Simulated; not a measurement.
**PbO: single points about a listed cell**

How do energy, forces, pressure and gap of PbO change under random distortions, further strains and shifts, distortions that keep the symmetry? Each case is one self-consistent run.

Method: DFT PBEsol, scalar-relativistic, plane waves, PAW.

1 further run of the same task is left out (set aside as unsound or not needed).

### Step 1. Starting point

It takes space group P4/nmm (No. 129, tetragonal). Conventional cell: a = 3.974 Å, b = 3.974 Å, c = 5.022 Å, α = 90.00°, β = 90.00°, γ = 90.00°. Around Pb (site symmetry 4mm) lie 4 O at 2.31 Å. O (site symmetry -4m2) has 4 Pb at 2.31 Å as nearest neighbours.

Coordinates:

```xyz
4
Lattice="3.9744 0.0000 0.0000 0.0000 3.9744 0.0000 0.0000 0.0000 5.0220" Properties=species:S:1:pos:R:3 pbc="T T T"
Pb    0.0000    1.9872    1.1807
Pb    1.9872    0.0000    3.8413
O     0.0000    0.0000    0.0000
O     1.9872    1.9872    0.0000
```

The structure comes from the Crystallography Open Database.

### Step 2. A distortion that keeps the symmetry

The change: strain xx, yy, zz, yz, xz, xy = -0.2, -0.2, +5.8, +0.0, +0.0, +0.0 %; atoms moved by 0.15 Å root mean square, at most 0.21 Å.

Input file input.yaml:

```yaml
crystal:
  lattice:
    - [3.9654576, 0.0, 0.0]
    - [0.0, 3.9654576, 0.0]
    - [0.0, 0.0, 5.3120205]
  atoms:
    - { symbol: Pb, position: [0.0, 0.5, 0.1928594515] }
    - { symbol: Pb, position: [0.5, 0.0, 0.8071405485] }
    - { symbol: O, position: [0.0, 0.0, 0.0] }
    - { symbol: O, position: [0.5, 0.5, 0.0] }
basis:
  ecutwfc: 420
kpoints:
  mp_grid: { grid: [8, 8, 6] }
hamiltonian:
  xc: pbesol
scf:
  occupations: { method: gaussian, width: 0.02 }
output:
  forces: true
  stress: true
  eigenvalues: true
```

The log of the run, shortened:

```text
Warning: RAYON_NUM_THREADS=1 ignored (pool sized by the plan → 1); use --threads N
[...]
Pseudopotentials: kind: paw
Pseudopotential: Pb, paw, valence charge 14, recommended cutoff 420 eV (normal), Pb.paw
Pseudopotential: O, paw, valence charge 6, recommended cutoff 420 eV (normal), O.paw
Functional definition: PBEsol
[...]
Crystal: 4 atoms, lattice volume = 83.531 Å³
Basis set: ecut = 420 eV, 1625 PW (Γ), exchange–correlation on 54×54×72 points (8 copies of the dense FFT grid, shifted against one another)
Bands: 24, of which v1, the nominal top of the filled ones, is band 20 counted from 1 (19 counted from 0)
Symmetry: 16 space group operations
Space group: P4/nmm (ITA 129), of the structure as read, at distance tolerance 4.4e-5 Å
k-points: 60 of 384
[...]
SCF iter   1: F=—  HF=-24630.417214 eV  |F-HF|=—  |Δ(HF+E_count)|=         —  Δρ=1.16e-2  dr2=9.73e-2  ethr=1.77e-3  ⟨swp⟩=6.7  Hψ=6843  notcnv=0
[...]
SCF iter   7: F=-24630.397921 eV  HF=-24630.397921 eV  |F-HF|=2.74e-9  |Δ(HF+E_count)|=   2.48e-7  Δρ=4.13e-6  dr2=1.78e-8  ethr=2.50e-10  ⟨swp⟩=7.2  Hψ=6918  notcnv=0
[...]
SCF converged after 7 iterations
Free energy (F): -24630.397921 eV
[...]
E sigma→0 (E₀):  -24630.397921 eV
Fermi energy:    8.463958 eV
[...]
--- Forces (eV/Å), atoms counted from 1 ---
  atom   1  Pb     0.00000000     0.00000000     2.95844665
  atom   2  Pb     0.00000000     0.00000000    -2.95844665
  atom   3  O      0.00000000     0.00000000    -0.00000000
  atom   4  O      0.00000000     0.00000000     0.00000000
[...]
--- Stress (GPa, compression-positive) ---
       11.038393       0.000000       0.000000
        0.000000      11.038393       0.000000
        0.000000       0.000000      10.421395
  P = ⅓ Tr σ = 10.8327 GPa (108.327 kbar)
--- Band table (eV; the first three rows and the last of 60) ---
  k-point 0: bands = ["-11.4365", "-10.8156", "-8.1634", "-8.1634", "-8.0587", "-8.0232", "-7.9284", "-7.8618", "-7.8618", "-7.7699", "-7.7572", "-6.0916", "0.3944", "2.1599", "2.7504", "2.7504", "5.3646", "5.3646", "5.8391", "7.7515", "9.7253", "11.8999", "14.3846", "14.3846"]
[...]
```

Wall time 3.3 s (1 thread of an x86-64 CPU, shared host); peak memory 0.44 GiB.

### Step 3. Random moves and strain, cell strained

What differs from the listed cell: strain xx, yy, zz, yz, xz, xy = +0.4, +2.0, +1.3, -0.2, -0.9, -1.0 %; atoms moved by 0.15 Å root mean square, at most 0.19 Å.

Input file input.yaml:

```yaml
crystal:
  lattice:
    - [3.990973248, -0.039744, -0.034656768]
    - [-0.039744, 4.05368928, -0.00973728]
    - [-0.04379184, -0.0123039, 5.08507632]
  atoms:
    - { symbol: Pb, position: [0.0011272142, 0.467504529, 0.2339590203] }
    - { symbol: Pb, position: [0.5112721417, 0.031763285, 0.7382492632] }
    - { symbol: O, position: [-0.0256365741, 0.0217995169, 0.0137594584] }
    - { symbol: O, position: [0.5132372182, 0.478930153, 0.0140342493] }
basis:
  ecutwfc: 420
kpoints:
  mp_grid: { grid: [8, 8, 6] }
hamiltonian:
  xc: pbesol
scf:
  occupations: { method: gaussian, width: 0.02 }
output:
  forces: true
  stress: true
  eigenvalues: true
```

The log of the run, shortened:

```text
Warning: RAYON_NUM_THREADS=1 ignored (pool sized by the plan → 1); use --threads N
[...]
[... 4 set-up lines as earlier in the session ...]
[...]
Crystal: 4 atoms, lattice volume = 82.253 Å³
Basis set: ecut = 420 eV, 1607 PW (Γ), exchange–correlation on 54×60×72 points (8 copies of the dense FFT grid, shifted against one another)
Bands: 24, of which v1, the nominal top of the filled ones, is band 20 counted from 1 (19 counted from 0)
Symmetry: 1 space group operations
Space group: P1 (ITA 1), of the structure as read, at distance tolerance 4.3e-5 Å
k-points: 196 of 384 (time reversal used)
[...]
SCF iter   1: F=—  HF=-24630.445370 eV  |F-HF|=—  |Δ(HF+E_count)|=         —  Δρ=1.36e-2  dr2=1.53e-1  ethr=1.77e-3  ⟨swp⟩=6.4  Hψ=21894  notcnv=0
[...]
SCF iter   8: F=-24630.418021 eV  HF=-24630.418020 eV  |F-HF|=1.36e-8  |Δ(HF+E_count)|=   4.79e-7  Δρ=4.33e-6  dr2=1.74e-8  ethr=2.50e-10  ⟨swp⟩=7.9  Hψ=23998  notcnv=0
[...]
SCF converged after 8 iterations
Free energy (F): -24630.418021 eV
[...]
E sigma→0 (E₀):  -24630.418021 eV
Fermi energy:    8.233098 eV
[...]
--- Forces (eV/Å), atoms counted from 1 ---
  atom   1  Pb     0.31739229     1.15635073     0.28632585
  atom   2  Pb    -0.15848238    -0.33271326     1.74685207
  atom   3  O      0.57305127    -1.40448759    -1.19544613
  atom   4  O     -0.73196138     0.58085647    -0.83770385
[...]
--- Stress (GPa, compression-positive) ---
       -1.487505       0.372920       1.494295
        0.372920       0.063137       3.195964
        1.494295       3.195964      -3.894378
  P = ⅓ Tr σ = -1.7729 GPa (-17.729 kbar)
--- Band table (eV; the first three rows and the last of 196) ---
[... band rows left out ...]
[...]
```

It took 17 s on 1 thread of an x86-64 CPU, shared host; peak memory 0.6 GiB.

Sizes of the forces (eV/Å): Pb1 1.23, Pb2 1.79, O3 1.93, O4 1.25.

### Step 4. A change within the space group

Against the listed cell: strain xx, yy, zz, yz, xz, xy = +1.9, +1.9, +4.9, +0.0, +0.0, +0.0 %; atoms moved by 0.15 Å root mean square, at most 0.21 Å.

Input file input.yaml:

```yaml
crystal:
  lattice:
    - [4.049158464, 0.0, 0.0]
    - [0.0, 4.049158464, 0.0]
    - [0.0, 0.0, 5.26712382]
  atoms:
    - { symbol: Pb, position: [0.0, 0.5, 0.1928594515] }
    - { symbol: Pb, position: [0.5, 0.0, 0.8071405485] }
    - { symbol: O, position: [0.0, 0.0, 0.0] }
    - { symbol: O, position: [0.5, 0.5, 0.0] }
basis:
  ecutwfc: 420
kpoints:
  mp_grid: { grid: [8, 8, 6] }
hamiltonian:
  xc: pbesol
scf:
  occupations: { method: gaussian, width: 0.02 }
output:
  forces: true
  stress: true
  eigenvalues: true
```

The log of the run, shortened:

```text
Warning: RAYON_NUM_THREADS=1 ignored (pool sized by the plan → 1); use --threads N
[...]
[... 4 set-up lines as earlier in the session ...]
[...]
Crystal: 4 atoms, lattice volume = 86.358 Å³
Basis set: ecut = 420 eV, 1665 PW (Γ), exchange–correlation on 60×60×72 points (8 copies of the dense FFT grid, shifted against one another)
Bands: 24, of which v1, the nominal top of the filled ones, is band 20 counted from 1 (19 counted from 0)
[... 2 set-up lines as earlier in the session ...]
k-points: 60 of 384
[...]
SCF iter   1: F=—  HF=-24630.567523 eV  |F-HF|=—  |Δ(HF+E_count)|=         —  Δρ=1.15e-2  dr2=9.73e-2  ethr=1.77e-3  ⟨swp⟩=6.6  Hψ=6735  notcnv=0
[...]
SCF iter   7: F=-24630.548687 eV  HF=-24630.548687 eV  |F-HF|=4.81e-9  |Δ(HF+E_count)|=   2.19e-7  Δρ=4.32e-6  dr2=1.94e-8  ethr=2.50e-10  ⟨swp⟩=7.0  Hψ=6913  notcnv=0
[...]
SCF converged after 7 iterations
Free energy (F): -24630.548687 eV
[...]
E sigma→0 (E₀):  -24630.548687 eV
Fermi energy:    7.894676 eV
[...]
--- Forces (eV/Å), atoms counted from 1 ---
  atom   1  Pb     0.00000000     0.00000000     2.25879215
  atom   2  Pb     0.00000000     0.00000000    -2.25879215
  atom   3  O      0.00000000     0.00000000     0.00000000
  atom   4  O      0.00000000     0.00000000     0.00000000
[...]
--- Stress (GPa, compression-positive) ---
        6.302424       0.000000       0.000000
        0.000000       6.302424       0.000000
        0.000000       0.000000       7.364042
  P = ⅓ Tr σ = 6.6563 GPa (66.563 kbar)
--- Band table (eV; the first three rows and the last of 60) ---
[... band rows left out ...]
[...]
```

It took 3.4 s on 1 thread of an x86-64 CPU, shared host; peak memory 0.45 GiB.

### Step 5. A change within the space group

Against the listed cell: strain xx, yy, zz, yz, xz, xy = +2.8, +2.8, +4.3, +0.0, +0.0, +0.0 %; atoms moved by 0.15 Å root mean square, at most 0.21 Å.

Input file input.yaml:

```yaml
crystal:
  lattice:
    - [4.085047296, 0.0, 0.0]
    - [0.0, 4.085047296, 0.0]
    - [0.0, 0.0, 5.23714248]
  atoms:
    - { symbol: Pb, position: [0.0, 0.5, 0.2773405485] }
    - { symbol: Pb, position: [0.5, 0.0, 0.7226594515] }
    - { symbol: O, position: [0.0, 0.0, 0.0] }
    - { symbol: O, position: [0.5, 0.5, 0.0] }
basis:
  ecutwfc: 420
kpoints:
  mp_grid: { grid: [8, 8, 6] }
hamiltonian:
  xc: pbesol
scf:
  occupations: { method: gaussian, width: 0.02 }
output:
  forces: true
  stress: true
  eigenvalues: true
```

The log of the run, shortened:

```text
Warning: RAYON_NUM_THREADS=1 ignored (pool sized by the plan → 1); use --threads N
[...]
[... 4 set-up lines as earlier in the session ...]
[...]
Crystal: 4 atoms, lattice volume = 87.395 Å³
Basis set: ecut = 420 eV, 1681 PW (Γ), exchange–correlation on 60×60×72 points (8 copies of the dense FFT grid, shifted against one another)
Bands: 24, of which v1, the nominal top of the filled ones, is band 20 counted from 1 (19 counted from 0)
[... 2 set-up lines as earlier in the session ...]
k-points: 60 of 384
[...]
SCF iter   1: F=—  HF=-24629.727596 eV  |F-HF|=—  |Δ(HF+E_count)|=         —  Δρ=1.62e-2  dr2=2.61e-1  ethr=1.77e-3  ⟨swp⟩=6.2  Hψ=6819  notcnv=0
[...]
SCF iter   8: F=-24629.688647 eV  HF=-24629.688647 eV  |F-HF|=1.24e-9  |Δ(HF+E_count)|=   8.18e-8  Δρ=3.11e-6  dr2=1.02e-8  ethr=2.50e-10  ⟨swp⟩=6.1  Hψ=6568  notcnv=0
[...]
SCF converged after 8 iterations
Free energy (F): -24629.688647 eV
[...]
E sigma→0 (E₀):  -24629.688647 eV
Fermi energy:    7.027227 eV
[...]
--- Forces (eV/Å), atoms counted from 1 ---
  atom   1  Pb     0.00000000     0.00000000    -3.60162453
  atom   2  Pb     0.00000000     0.00000000     3.60162453
  atom   3  O      0.00000000     0.00000000     0.00000000
  atom   4  O      0.00000000     0.00000000     0.00000000
[...]
--- Stress (GPa, compression-positive) ---
       -9.075665       0.000000       0.000000
        0.000000      -9.075665       0.000000
        0.000000       0.000000     -18.728760
  P = ⅓ Tr σ = -12.2934 GPa (-122.934 kbar)
--- Band table (eV; the first three rows and the last of 60) ---
[... band rows left out ...]
[...]
```

It took 3.9 s on 1 thread of an x86-64 CPU, shared host; peak memory 0.45 GiB.

### Step 6. A change within the space group

Against the listed cell: strain xx, yy, zz, yz, xz, xy = +3.3, +3.3, +4.8, +0.0, +0.0, +0.0 %; atoms moved by 0.25 Å root mean square, at most 0.35 Å.

Input file input.yaml:

```yaml
crystal:
  lattice:
    - [4.10396544, 0.0, 0.0]
    - [0.0, 4.10396544, 0.0]
    - [0.0, 0.0, 5.2610472]
  atoms:
    - { symbol: Pb, position: [0.0, 0.5, 0.1646990859] }
    - { symbol: Pb, position: [0.5, 0.0, 0.8353009141] }
    - { symbol: O, position: [0.0, 0.0, 0.0] }
    - { symbol: O, position: [0.5, 0.5, 0.0] }
basis:
  ecutwfc: 420
kpoints:
  mp_grid: { grid: [8, 8, 6] }
hamiltonian:
  xc: pbesol
scf:
  occupations: { method: gaussian, width: 0.02 }
output:
  forces: true
  stress: true
  eigenvalues: true
  populations: true
```

The log of the run, shortened:

```text
Warning: RAYON_NUM_THREADS=1 ignored (pool sized by the plan → 1); use --threads N
[...]
[... 4 set-up lines as earlier in the session ...]
[...]
Crystal: 4 atoms, lattice volume = 88.609 Å³
Basis set: ecut = 420 eV, 1745 PW (Γ), exchange–correlation on 60×60×72 points (8 copies of the dense FFT grid, shifted against one another)
Bands: 24, of which v1, the nominal top of the filled ones, is band 20 counted from 1 (19 counted from 0)
[... 1 set-up line as earlier in the session ...]
Space group: P4/nmm (ITA 129), of the structure as read, at distance tolerance 4.5e-5 Å
k-points: 60 of 384
[...]
SCF iter   1: F=—  HF=-24629.811685 eV  |F-HF|=—  |Δ(HF+E_count)|=         —  Δρ=1.14e-2  dr2=8.58e-2  ethr=1.77e-3  ⟨swp⟩=6.8  Hψ=7021  notcnv=0
[...]
SCF iter   7: F=-24629.793977 eV  HF=-24629.793977 eV  |F-HF|=1.35e-8  |Δ(HF+E_count)|=   2.73e-7  Δρ=2.58e-6  dr2=7.89e-9  ethr=2.50e-10  ⟨swp⟩=7.7  Hψ=7168  notcnv=0
[...]
SCF converged after 7 iterations
Free energy (F): -24629.793977 eV
[...]
E sigma→0 (E₀):  -24629.793977 eV
Fermi energy:    7.514125 eV
[...]
--- Forces (eV/Å), atoms counted from 1 ---
  atom   1  Pb     0.00000000     0.00000000     3.70655887
  atom   2  Pb     0.00000000     0.00000000    -3.70655887
  atom   3  O      0.00000000     0.00000000    -0.00000000
  atom   4  O      0.00000000     0.00000000     0.00000000
[...]
--- Stress (GPa, compression-positive) ---
       14.458225       0.000000       0.000000
        0.000000      14.458225       0.000000
        0.000000       0.000000      10.328790
  P = ⅓ Tr σ = 13.0817 GPa (130.817 kbar)
--- Band table (eV; the first three rows and the last of 60) ---
[... band rows left out ...]
[...]
--- Löwdin populations: 4 sites ---
  site symbol       q [e]
     0     Pb     13.1405
     1     Pb     13.1405
     2      O      6.7608
     3      O      6.7608
  spilling = 0.004936 (of n_electrons = 40.000000)
```

Run time: 4.2 s. Hardware: 1 thread of an x86-64 CPU, shared host; peak memory 0.44 GiB.

By site:

| atom | Löwdin electrons |
| --- | --- |
| Pb1 | 13.14 |
| Pb2 | 13.14 |
| O3 | 6.76 |
| O4 | 6.76 |

The Löwdin counts miss 0.20 of the 40 electrons, which the atomic orbitals do not span, so they are no charges.

### Step 7. A distortion that keeps the symmetry

The change: strain xx, yy, zz, yz, xz, xy = +0.9, +0.9, -8.1, +0.0, +0.0, +0.0 %; atoms moved by 0.03 Å root mean square, at most 0.04 Å.

Input file input.yaml:

```yaml
crystal:
  lattice:
    - [4.009096512, 0.0, 0.0]
    - [0.0, 4.009096512, 0.0]
    - [0.0, 0.0, 4.61386206]
  atoms:
    - { symbol: Pb, position: [0.0, 0.5, 0.2266518903] }
    - { symbol: Pb, position: [0.5, 0.0, 0.7733481097] }
    - { symbol: O, position: [0.0, 0.0, 0.0] }
    - { symbol: O, position: [0.5, 0.5, 0.0] }
basis:
  ecutwfc: 420
kpoints:
  mp_grid: { grid: [8, 8, 6] }
hamiltonian:
  xc: pbesol
scf:
  occupations: { method: gaussian, width: 0.02 }
output:
  forces: true
  stress: true
  eigenvalues: true
```

The log of the run, shortened:

```text
Warning: RAYON_NUM_THREADS=1 ignored (pool sized by the plan → 1); use --threads N
[...]
[... 4 set-up lines as earlier in the session ...]
[...]
Crystal: 4 atoms, lattice volume = 74.158 Å³
Basis set: ecut = 420 eV, 1463 PW (Γ), exchange–correlation on 54×54×64 points (8 copies of the dense FFT grid, shifted against one another)
Bands: 24, of which v1, the nominal top of the filled ones, is band 20 counted from 1 (19 counted from 0)
[... 1 set-up line as earlier in the session ...]
Space group: P4/nmm (ITA 129), of the structure as read, at distance tolerance 4.2e-5 Å
k-points: 60 of 384
[...]
SCF iter   1: F=—  HF=-24630.665999 eV  |F-HF|=—  |Δ(HF+E_count)|=         —  Δρ=1.36e-2  dr2=1.29e-1  ethr=1.77e-3  ⟨swp⟩=6.6  Hψ=6778  notcnv=0
[...]
SCF iter   7: F=-24630.639953 eV  HF=-24630.639953 eV  |F-HF|=1.22e-9  |Δ(HF+E_count)|=   7.65e-8  Δρ=3.39e-6  dr2=9.45e-9  ethr=2.50e-10  ⟨swp⟩=6.5  Hψ=6718  notcnv=0
[...]
SCF converged after 7 iterations
Free energy (F): -24630.639953 eV
[...]
E sigma→0 (E₀):  -24630.639953 eV
Fermi energy:    9.946300 eV
[...]
--- Forces (eV/Å), atoms counted from 1 ---
  atom   1  Pb     0.00000000     0.00000000     1.93033228
  atom   2  Pb     0.00000000     0.00000000    -1.93033228
  atom   3  O      0.00000000     0.00000000     0.00000000
  atom   4  O      0.00000000     0.00000000    -0.00000000
[...]
--- Stress (GPa, compression-positive) ---
        8.233137       0.000000       0.000000
        0.000000       8.233137       0.000000
        0.000000       0.000000       9.582348
  P = ⅓ Tr σ = 8.6829 GPa (86.829 kbar)
--- Band table (eV; the first three rows and the last of 60) ---
[... band rows left out ...]
[...]
```

Wall time 2.8 s (1 thread of an x86-64 CPU, shared host); peak memory 0.43 GiB.

### Step 8. A random distortion, cell strained

The change: strain xx, yy, zz, yz, xz, xy = -0.5, -1.4, -5.4, +2.4, -1.7, -2.3 %; atoms moved by 0.25 Å root mean square, at most 0.33 Å.

Input file input.yaml:

```yaml
crystal:
  lattice:
    - [3.954806208, -0.089980416, -0.06597504]
    - [-0.089980416, 3.918480192, 0.096418944]
    - [-0.0833652, 0.12183372, 4.748301]
  atoms:
    - { symbol: Pb, position: [0.0324778583, 0.4953200483, 0.2948152529] }
    - { symbol: Pb, position: [0.4351927335, 0.0128220612, 0.7408757069] }
    - { symbol: O, position: [-0.0064538043, -0.0003346417, -0.0367941059] }
    - { symbol: O, position: [0.5387857287, 0.4921925322, 0.0011031462] }
basis:
  ecutwfc: 420
kpoints:
  mp_grid: { grid: [8, 8, 6] }
hamiltonian:
  xc: pbesol
scf:
  occupations: { method: gaussian, width: 0.02 }
output:
  forces: true
  stress: true
  eigenvalues: true
```

The log of the run, shortened:

```text
Warning: RAYON_NUM_THREADS=1 ignored (pool sized by the plan → 1); use --threads N
[...]
[... 4 set-up lines as earlier in the session ...]
[...]
Crystal: 4 atoms, lattice volume = 73.479 Å³
Basis set: ecut = 420 eV, 1429 PW (Γ), exchange–correlation on 54×54×64 points (8 copies of the dense FFT grid, shifted against one another)
Bands: 24, of which v1, the nominal top of the filled ones, is band 20 counted from 1 (19 counted from 0)
[... 1 set-up line as earlier in the session ...]
Space group: P1 (ITA 1), of the structure as read, at distance tolerance 4.2e-5 Å
k-points: 196 of 384 (time reversal used)
[...]
SCF iter   1: F=—  HF=-24630.041314 eV  |F-HF|=—  |Δ(HF+E_count)|=         —  Δρ=1.41e-2  dr2=1.42e-1  ethr=1.77e-3  ⟨swp⟩=6.8  Hψ=22453  notcnv=0
[...]
SCF iter   8: F=-24630.014904 eV  HF=-24630.014904 eV  |F-HF|=6.52e-9  |Δ(HF+E_count)|=   1.92e-7  Δρ=4.22e-6  dr2=1.62e-8  ethr=2.50e-10  ⟨swp⟩=5.4  Hψ=25011  notcnv=0
[...]
SCF converged after 8 iterations
Free energy (F): -24630.014904 eV
[...]
E sigma→0 (E₀):  -24630.014904 eV
Fermi energy:    9.524065 eV
[...]
--- Forces (eV/Å), atoms counted from 1 ---
  atom   1  Pb    -0.56178588     0.08282828    -2.72759843
  atom   2  Pb     2.14438262    -0.17154852     0.43468804
  atom   3  O     -0.63776648     0.01039572     1.78978406
  atom   4  O     -0.94481619     0.07832261     0.50309626
[...]
--- Stress (GPa, compression-positive) ---
        4.709390       2.336013      -2.711325
        2.336013       0.345568      -1.376038
       -2.711324      -1.376038      -4.117463
  P = ⅓ Tr σ = 0.3125 GPa (3.125 kbar)
--- Band table (eV; the first three rows and the last of 196) ---
[... band rows left out ...]
[...]
```

It took 16 s on 1 thread of an x86-64 CPU, shared host; peak memory 0.63 GiB.

### Step 9. Results

| step | case | energy (meV/atom) | pressure (GPa) | largest force (eV/Å) | gap on the mesh (eV) |
| --- | --- | --- | --- | --- | --- |
| 2 | a distortion that keeps the symmetry | +0.0 | 10.8 | 2.96 | 1.15 |
| 3 | random moves and strain, cell strained | -5.0 | -1.8 | 1.93 | 0.91 |
| 4 | a change within the space group | -37.7 | 6.7 | 2.26 | 1.11 |
| 5 | a change within the space group | +177.3 | -12.3 | 3.60 | 0.17 |
| 6 | a change within the space group | +151.0 | 13.1 | 3.71 | 0.79 |
| 7 | a distortion that keeps the symmetry | -60.5 | 8.7 | 1.93 | 1.35 |
| 8 | a random distortion, cell strained | +95.8 | 0.3 | 2.79 | 0.21 |

Energies are counted from step 2, with the smearing taken to zero. 

Among the distorted cells of the listed formula and level the largest force, 3.71 eV/Å, comes in step 6, shared by 2 atoms. Among the distorted cells of the listed formula and level the gap runs from 0.17 eV to 1.35 eV. These runs have no spin-orbit coupling; with Pb it would split and shift bands.

These are semilocal Kohn-Sham gaps, which aren't the measured quantity. Such gaps usually fall short of the measured ones; spin-orbit coupling, left out here, narrows gaps with Pb, so the two errors partly cancel.
